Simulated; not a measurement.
# BGeH₃ (triplet): PBE, revPBE, r2SCAN, PBE0, B3LYP over vertical spin and charge gaps and displaced geometries, cc-pVDZ, part 2 of 3

Gaussian basis; cc-pVDZ, all electrons in the functionals.

## 15. r2SCAN, charge 1, quartet

in.yaml reads:

```yaml
crystal:
  periodic: [false, false, false]
  atoms:
    - {symbol: Ge, position_ang: [0.000000, 0.015295, 0.254755]}
    - {symbol: B, position_ang: [0.000000, -0.169422, -1.683611]}
    - {symbol: H, position_ang: [0.000000, 1.310352, 1.093730]}
    - {symbol: H, position_ang: [0.000000, -1.198297, 1.192594]}
    - {symbol: H, position_ang: [0.000000, 0.602851, -2.587791]}
basis:
  gaussian: {orbitals: cc-pVDZ}
total_charge: 1
magnetization: {spin_polarized: true, initial_magnetization: 3}
hamiltonian: {xc: {name: r2SCAN}}
```

Started as:

```console
$ dft run in.yaml --threads 1 --pin off --events-out ev --progress --plain --max-ram 2393MiB
```

The program printed, shortened:

```text
Functional definition: r2SCAN
  name "r2SCAN"
  cite "Furness, Kaplan, Ning, Perdew & Sun, J. Phys. Chem. Lett. 11, 8208 (2020) doi:10.1021/acs.jpclett.0c02405"
  cite "Furness, Kaplan, Ning, Perdew & Sun, J. Phys. Chem. Lett. 11, 9248 (2020) doi:10.1021/acs.jpclett.0c03077"
  parent r2scan
[...]
703 factors; their error is unknown
[...]
mean field -57226.73784948 eV, -2103.0438262924 hartree, gradient 1.7e-5 eV, S^2 3.756195; 3 other end points of the search recorded, 0 dependent functions left out
reference -57226.73786055 eV, -2103.0438266990 hartree; 21, 18 occupied and 35, 38 virtual orbitals, 703 factors
Total energy: -57226.73786055 eV, -2103.0438266990 hartree
```

It took 7 s on 1 thread of Arm Neoverse V2, shared host.

From the report: ⟨S²⟩ of the determinant 3.756 (pure quartet: 3.75).

From charge 0, triplet: +1095.0 kJ/mol.

## 16. r2SCAN, displaced geometry v1

in.yaml reads:

```yaml
crystal:
  periodic: [false, false, false]
  atoms:
    - {symbol: Ge, position_ang: [0.001346, 0.017080, 0.257935]}
    - {symbol: B, position_ang: [0.000513, -0.183780, -1.691585]}
    - {symbol: H, position_ang: [0.048477, 1.355304, 1.043143]}
    - {symbol: H, position_ang: [-0.054300, -1.216159, 1.171810]}
    - {symbol: H, position_ang: [-0.096684, 0.601168, -2.660065]}
basis:
  gaussian: {orbitals: cc-pVDZ}
magnetization: {spin_polarized: true, initial_magnetization: 2}
hamiltonian: {xc: {name: r2SCAN}}
```

Launched as before.

The program printed, shortened:

```text
Functional definition: r2SCAN
  name "r2SCAN"
  cite "Furness, Kaplan, Ning, Perdew & Sun, J. Phys. Chem. Lett. 11, 8208 (2020) doi:10.1021/acs.jpclett.0c02405"
  cite "Furness, Kaplan, Ning, Perdew & Sun, J. Phys. Chem. Lett. 11, 9248 (2020) doi:10.1021/acs.jpclett.0c03077"
  parent r2scan
[...]
703 factors; their error is unknown
[...]
mean field -57238.04670109 eV, -2103.4594189236 hartree, gradient 3.3e-5 eV, S^2 2.008383; 0 other end points of the search recorded, 0 dependent functions left out
reference -57238.04671173 eV, -2103.4594193144 hartree; 21, 19 occupied and 35, 37 virtual orbitals, 703 factors
Total energy: -57238.04671173 eV, -2103.4594193144 hartree
```

It took 3 s on 1 thread of Arm Neoverse V2, shared host.

From the report: ⟨S²⟩ of the determinant 2.008 (pure triplet: 2.00).

From charge 0, triplet: +3.8 kJ/mol.

## 17. r2SCAN, displaced geometry v2

in.yaml reads:

```yaml
crystal:
  periodic: [false, false, false]
  atoms:
    - {symbol: Ge, position_ang: [0.022962, 0.016601, 0.253961]}
    - {symbol: B, position_ang: [-0.141912, -0.159743, -1.672812]}
    - {symbol: H, position_ang: [-0.065291, 1.287608, 1.096349]}
    - {symbol: H, position_ang: [0.017817, -1.276311, 1.213427]}
    - {symbol: H, position_ang: [-0.085242, 0.505704, -2.669841]}
basis:
  gaussian: {orbitals: cc-pVDZ}
magnetization: {spin_polarized: true, initial_magnetization: 2}
hamiltonian: {xc: {name: r2SCAN}}
output: {forces: true}
```

The command is unchanged.

The program printed:

```text
Functional definition: r2SCAN
  name "r2SCAN"
  cite "Furness, Kaplan, Ning, Perdew & Sun, J. Phys. Chem. Lett. 11, 8208 (2020) doi:10.1021/acs.jpclett.0c02405"
  cite "Furness, Kaplan, Ning, Perdew & Sun, J. Phys. Chem. Lett. 11, 9248 (2020) doi:10.1021/acs.jpclett.0c03077"
  parent r2scan
  parameter k0 = 0.174
  parameter k1 = 0.065
  parameter a1 = 4.9479
  exchange = r2scan_x(k0 = k0, k1 = k1, a1 = a1)
  correlation = r2scan_c
703 factors; their error is unknown
mean field evaluation 1: about -57236.4269 eV, gradient 1.4e1 eV
mean field evaluation 2: about -57235.1353 eV, gradient 1.8e1 eV
mean field evaluation 4: about -57238.0225 eV, gradient 5.9e-1 eV
mean field evaluation 8: about -57238.0120 eV, gradient 6.4e-2 eV
mean field evaluation 16: about -57238.0120 eV, gradient 4.8e-5 eV
mean field -57238.01200137 eV, -2103.4581437325 hartree, gradient 4.8e-5 eV, S^2 2.009145; 0 other end points of the search recorded, 0 dependent functions left out
the calculation of the forces begins
reference -57238.01201200 eV, -2103.4581441229 hartree; 21, 19 occupied and 35, 37 virtual orbitals, 703 factors
Total energy: -57238.01201200 eV, -2103.4581441229 hartree
Atom 0 at     0.022962     0.016601     0.253961 Å, force    -0.173909    -0.959535     0.489346 eV/Å
Atom 1 at    -0.141912    -0.159743    -1.672812 Å, force     0.220921    -0.265739    -0.192198 eV/Å
Atom 2 at    -0.065291     1.287608     1.096349 Å, force     0.080378     0.232906     0.238236 eV/Å
Atom 3 at     0.017817    -1.276311     1.213427 Å, force    -0.002528     0.868625    -0.620081 eV/Å
Atom 4 at    -0.085242     0.505704    -2.669841 Å, force    -0.124862     0.123744     0.084698 eV/Å
Dipole moment:     0.017306     0.101854     0.233170 e Å
```

It took 3.4 s on 1 thread of Arm Neoverse V2, shared host.

From the report: ⟨S²⟩ of the determinant 2.009 (pure triplet: 2.00).

From charge 0, triplet: +7.2 kJ/mol.

## 18. PBE0, charge 0, triplet

in.yaml reads:

```yaml
crystal:
  periodic: [false, false, false]
  atoms:
    - {symbol: Ge, position_ang: [0.000000, 0.015295, 0.254755]}
    - {symbol: B, position_ang: [0.000000, -0.169422, -1.683611]}
    - {symbol: H, position_ang: [0.000000, 1.310352, 1.093730]}
    - {symbol: H, position_ang: [0.000000, -1.198297, 1.192594]}
    - {symbol: H, position_ang: [0.000000, 0.602851, -2.587791]}
basis:
  gaussian: {orbitals: cc-pVDZ}
magnetization: {spin_polarized: true, initial_magnetization: 2}
hamiltonian: {xc: {name: PBE0}}
output: {orbitals: {seedname: orbitals}}
```

The command is unchanged.

The program printed, shortened:

```text
Functional definition: PBE0
  name "PBE0"
  cite "Adamo & Barone, J. Chem. Phys. 110, 6158 (1999) doi:10.1063/1.478522"
  cite "Perdew, Burke & Ernzerhof, Phys. Rev. Lett. 77, 3865 (1996) doi:10.1103/PhysRevLett.77.3865"
  parent pbe
[...]
590 factors; integrals over basis functions are off by at most 1.1e-3 eV
[...]
mean field -57230.65663199 eV, -2103.1878388935 hartree, gradient 4.1e-5 eV, S^2 2.004836; 0 other end points of the search recorded, 0 dependent functions left out
reference -57230.65665639 eV, -2103.1878397898 hartree; 21, 19 occupied and 35, 37 virtual orbitals, 590 factors
Total energy: -57230.65665639 eV, -2103.1878397898 hartree
```

Run time: 1.9 s. Hardware: 1 thread of Arm Neoverse V2, shared host.

From the report: ⟨S²⟩ of the determinant 2.005 (pure triplet: 2.00).

## 19. PBE0, charge 0, singlet

in.yaml, as its differences from that of step 18:

```diff
@@ -10,3 +10,3 @@
   gaussian: {orbitals: cc-pVDZ}
-magnetization: {spin_polarized: true, initial_magnetization: 2}
+magnetization: {spin_polarized: true, initial_magnetization: 0}
 hamiltonian: {xc: {name: PBE0}}
```

The command is unchanged.

The program printed, shortened:

```text
Functional definition: PBE0
  name "PBE0"
  cite "Adamo & Barone, J. Chem. Phys. 110, 6158 (1999) doi:10.1063/1.478522"
  cite "Perdew, Burke & Ernzerhof, Phys. Rev. Lett. 77, 3865 (1996) doi:10.1103/PhysRevLett.77.3865"
  parent pbe
[...]
590 factors; integrals over basis functions are off by at most 1.1e-3 eV
[...]
mean field -57230.48935298 eV, -2103.1816915031 hartree, gradient 5.7e-6 eV, S^2 1.007204; 4 other end points of the search recorded, 0 dependent functions left out
reference -57230.48937699 eV, -2103.1816923855 hartree; 20, 20 occupied and 36, 36 virtual orbitals, 590 factors
Total energy: -57230.48937699 eV, -2103.1816923855 hartree
```

Run time: 11 s. Hardware: 1 thread of Arm Neoverse V2, shared host.

From the report: ⟨S²⟩ of the determinant 1.007 (pure singlet: 0.00). The determinant is far from a pure spin state, so its energy mixes those of several spin states (harmless only where they are near-degenerate, as at dissociation).

From charge 0, triplet: +16.1 kJ/mol.

## 20. PBE0, charge 0, quintet

in.yaml, as its differences from that of step 19:

```diff
@@ -10,3 +10,3 @@
   gaussian: {orbitals: cc-pVDZ}
-magnetization: {spin_polarized: true, initial_magnetization: 0}
+magnetization: {spin_polarized: true, initial_magnetization: 4}
 hamiltonian: {xc: {name: PBE0}}
```

Launched as before.

The program printed, shortened:

```text
Functional definition: PBE0
  name "PBE0"
  cite "Adamo & Barone, J. Chem. Phys. 110, 6158 (1999) doi:10.1063/1.478522"
  cite "Perdew, Burke & Ernzerhof, Phys. Rev. Lett. 77, 3865 (1996) doi:10.1103/PhysRevLett.77.3865"
  parent pbe
[...]
590 factors; integrals over basis functions are off by at most 1.1e-3 eV
[...]
mean field -57225.17028371 eV, -2102.9862193127 hartree, gradient 2.1e-5 eV, S^2 6.003894; 2 other end points of the search recorded, 0 dependent functions left out
reference -57225.17030972 eV, -2102.9862202685 hartree; 22, 18 occupied and 34, 38 virtual orbitals, 590 factors
Total energy: -57225.17030972 eV, -2102.9862202685 hartree
```

Wall time 2.4 s (1 thread of Arm Neoverse V2, shared host).

From the report: ⟨S²⟩ of the determinant 6.004 (pure quintet: 6.00).

From charge 0, triplet: +529.4 kJ/mol.

## 21. PBE0, charge 1, doublet

in.yaml, as its differences from that of step 20:

```diff
@@ -10,3 +10,4 @@
   gaussian: {orbitals: cc-pVDZ}
-magnetization: {spin_polarized: true, initial_magnetization: 4}
+total_charge: 1
+magnetization: {spin_polarized: true, initial_magnetization: 1}
 hamiltonian: {xc: {name: PBE0}}
```

Same command.

The program printed, shortened:

```text
Functional definition: PBE0
  name "PBE0"
  cite "Adamo & Barone, J. Chem. Phys. 110, 6158 (1999) doi:10.1063/1.478522"
  cite "Perdew, Burke & Ernzerhof, Phys. Rev. Lett. 77, 3865 (1996) doi:10.1103/PhysRevLett.77.3865"
  parent pbe
[...]
590 factors; integrals over basis functions are off by at most 1.1e-3 eV
[...]
mean field -57222.58331235 eV, -2102.8911498690 hartree, gradient 9.8e-6 eV, S^2 0.754410; 1 other end points of the search recorded, 0 dependent functions left out
reference -57222.58333578 eV, -2102.8911507298 hartree; 20, 19 occupied and 36, 37 virtual orbitals, 590 factors
Total energy: -57222.58333578 eV, -2102.8911507298 hartree
```

Run time: 2.4 s. Hardware: 1 thread of Arm Neoverse V2, shared host.

From the report: ⟨S²⟩ of the determinant 0.754 (pure doublet: 0.75).

From charge 0, triplet: +779.0 kJ/mol.

## 22. PBE0, charge 1, quartet

in.yaml, as its differences from that of step 21:

```diff
@@ -11,3 +11,3 @@
 total_charge: 1
-magnetization: {spin_polarized: true, initial_magnetization: 1}
+magnetization: {spin_polarized: true, initial_magnetization: 3}
 hamiltonian: {xc: {name: PBE0}}
```

The command is unchanged.

The program printed, shortened:

```text
Functional definition: PBE0
  name "PBE0"
  cite "Adamo & Barone, J. Chem. Phys. 110, 6158 (1999) doi:10.1063/1.478522"
  cite "Perdew, Burke & Ernzerhof, Phys. Rev. Lett. 77, 3865 (1996) doi:10.1103/PhysRevLett.77.3865"
  parent pbe
[...]
590 factors; integrals over basis functions are off by at most 1.1e-3 eV
[...]
mean field -57219.21240500 eV, -2102.7672713087 hartree, gradient 3.0e-5 eV, S^2 3.753687; 2 other end points of the search recorded, 0 dependent functions left out
reference -57219.21242923 eV, -2102.7672721990 hartree; 21, 18 occupied and 35, 38 virtual orbitals, 590 factors
Total energy: -57219.21242923 eV, -2102.7672721990 hartree
```

It took 2.5 s on 1 thread of Arm Neoverse V2, shared host.

From the report: ⟨S²⟩ of the determinant 3.754 (pure quartet: 3.75).

From charge 0, triplet: +1104.2 kJ/mol.

## 23. PBE0, displaced geometry v1

in.yaml reads:

```yaml
crystal:
  periodic: [false, false, false]
  atoms:
    - {symbol: Ge, position_ang: [0.001346, 0.017080, 0.257935]}
    - {symbol: B, position_ang: [0.000513, -0.183780, -1.691585]}
    - {symbol: H, position_ang: [0.048477, 1.355304, 1.043143]}
    - {symbol: H, position_ang: [-0.054300, -1.216159, 1.171810]}
    - {symbol: H, position_ang: [-0.096684, 0.601168, -2.660065]}
basis:
  gaussian: {orbitals: cc-pVDZ}
magnetization: {spin_polarized: true, initial_magnetization: 2}
hamiltonian: {xc: {name: PBE0}}
output: {orbitals: {seedname: orbitals}}
```

Launched as before.

The program printed, shortened:

```text
Functional definition: PBE0
  name "PBE0"
  cite "Adamo & Barone, J. Chem. Phys. 110, 6158 (1999) doi:10.1063/1.478522"
  cite "Perdew, Burke & Ernzerhof, Phys. Rev. Lett. 77, 3865 (1996) doi:10.1103/PhysRevLett.77.3865"
  parent pbe
[...]
590 factors; integrals over basis functions are off by at most 1.1e-3 eV
[...]
mean field -57230.61808869 eV, -2103.1864224532 hartree, gradient 7.3e-5 eV, S^2 2.005072; 0 other end points of the search recorded, 0 dependent functions left out
reference -57230.61811347 eV, -2103.1864233637 hartree; 21, 19 occupied and 35, 37 virtual orbitals, 590 factors
Total energy: -57230.61811347 eV, -2103.1864233637 hartree
```

It took 1.8 s on 1 thread of Arm Neoverse V2, shared host.

From the report: ⟨S²⟩ of the determinant 2.005 (pure triplet: 2.00).

From charge 0, triplet: +3.7 kJ/mol.

## 24. PBE0, displaced geometry v2

in.yaml reads:

```yaml
crystal:
  periodic: [false, false, false]
  atoms:
    - {symbol: Ge, position_ang: [0.022962, 0.016601, 0.253961]}
    - {symbol: B, position_ang: [-0.141912, -0.159743, -1.672812]}
    - {symbol: H, position_ang: [-0.065291, 1.287608, 1.096349]}
    - {symbol: H, position_ang: [0.017817, -1.276311, 1.213427]}
    - {symbol: H, position_ang: [-0.085242, 0.505704, -2.669841]}
basis:
  gaussian: {orbitals: cc-pVDZ}
magnetization: {spin_polarized: true, initial_magnetization: 2}
hamiltonian: {xc: {name: PBE0}}
output: {forces: true, orbitals: {seedname: orbitals}}
```

Same command.

The program printed:

```text
Functional definition: PBE0
  name "PBE0"
  cite "Adamo & Barone, J. Chem. Phys. 110, 6158 (1999) doi:10.1063/1.478522"
  cite "Perdew, Burke & Ernzerhof, Phys. Rev. Lett. 77, 3865 (1996) doi:10.1103/PhysRevLett.77.3865"
  parent pbe
  parameter a = 0.25
  parameter kappa = 0.804
  parameter beta = 0.06672455060314922
  exchange = (1 - a)*pbe_x(kappa = kappa, mu = beta*pi^2/3) + a*exact_x
  correlation = pbe_c(beta = beta)
590 factors; integrals over basis functions are off by at most 1.2e-3 eV
mean field evaluation 1: about -57229.4564 eV, gradient 1.1e1 eV
mean field evaluation 2: about -57229.3494 eV, gradient 1.2e1 eV
mean field evaluation 4: about -57230.5483 eV, gradient 3.0e-1 eV
mean field evaluation 8: about -57230.5871 eV, gradient 4.1e-2 eV
mean field evaluation 16: about -57230.5872 eV, gradient 1.2e-4 eV
mean field -57230.58718130 eV, -2103.1852866274 hartree, gradient 4.4e-5 eV, S^2 2.005513; 0 other end points of the search recorded, 0 dependent functions left out
the calculation of the forces begins
reference -57230.58720610 eV, -2103.1852875388 hartree; 21, 19 occupied and 35, 37 virtual orbitals, 590 factors
Total energy: -57230.58720610 eV, -2103.1852875388 hartree
Atom 0 at     0.022962     0.016601     0.253961 Å, force    -0.180299    -0.994628     0.460029 eV/Å
Atom 1 at    -0.141912    -0.159743    -1.672812 Å, force     0.226056    -0.225720    -0.157155 eV/Å
Atom 2 at    -0.065291     1.287608     1.096349 Å, force     0.079248     0.262109     0.238500 eV/Å
Atom 3 at     0.017817    -1.276311     1.213427 Å, force     0.000833     0.852459    -0.616311 eV/Å
Atom 4 at    -0.085242     0.505704    -2.669841 Å, force    -0.125838     0.105780     0.074937 eV/Å
Dipole moment:     0.019565     0.111156     0.244931 e Å
```

Wall time 2.3 s (1 thread of Arm Neoverse V2, shared host).

From the report: ⟨S²⟩ of the determinant 2.006 (pure triplet: 2.00).

From charge 0, triplet: +6.7 kJ/mol.

The fields below are evaluated on a grid from the run's orbitals.

Frontier orbitals at PBE0/cc-pVDZ (alpha spin), with the share of their density that lies nearest to each atom:

| orbital | energy (eV) | lies on |
| --- | --- | --- |
| HOMO | -5.65 | B2 72 %; H5 10 %; H3 8 % |
| LUMO | -1.51 | B2 48 %; Ge1 23 %; H5 12 % |

ELF in a plane through or near 5 of the atoms.

Ten even steps from '0' (0.00) to '9' (1.00):
```
0000000000000000000000000000
0000000000000000000000000000
0000000000000000121000000000
0000000000000004788630000000
0000000000000018999971000000
0000000000000039999994000000
0000024431111149999994000000
0000489985334335799971000000
0003899998666313246520000000
0005999997368246613310000000
0004899992228244624642000000
0001489980428422158998500000
0000024677677533599999810000
0000012679986213799999810000
0000002678875101599999500000
0000001357752000179984000000
0000000124421000035530000000
0000000000000000000000000000
0000000000000000000000000000
0000000000000000000000000000
```
The map spans 9.9 Å across and 8.0 Å up, centred on the molecule. Atoms in the plane (x, y in Å): Ge1 (0.6, 0.0), B2 (-1.3, -0.4), H3 (1.3, 1.4), H4 (1.7, -1.1), H5 (-2.3, 0.1).

On the surface of density 0.002 e/bohr³ the electrostatic potential runs from -0.71 V near B2 to 1.27 V near Ge1.

The spin density lies nearest to B2 56 %; Ge1 28 %; H3, H5 about 6 % each.

[end of part 2 of 3]
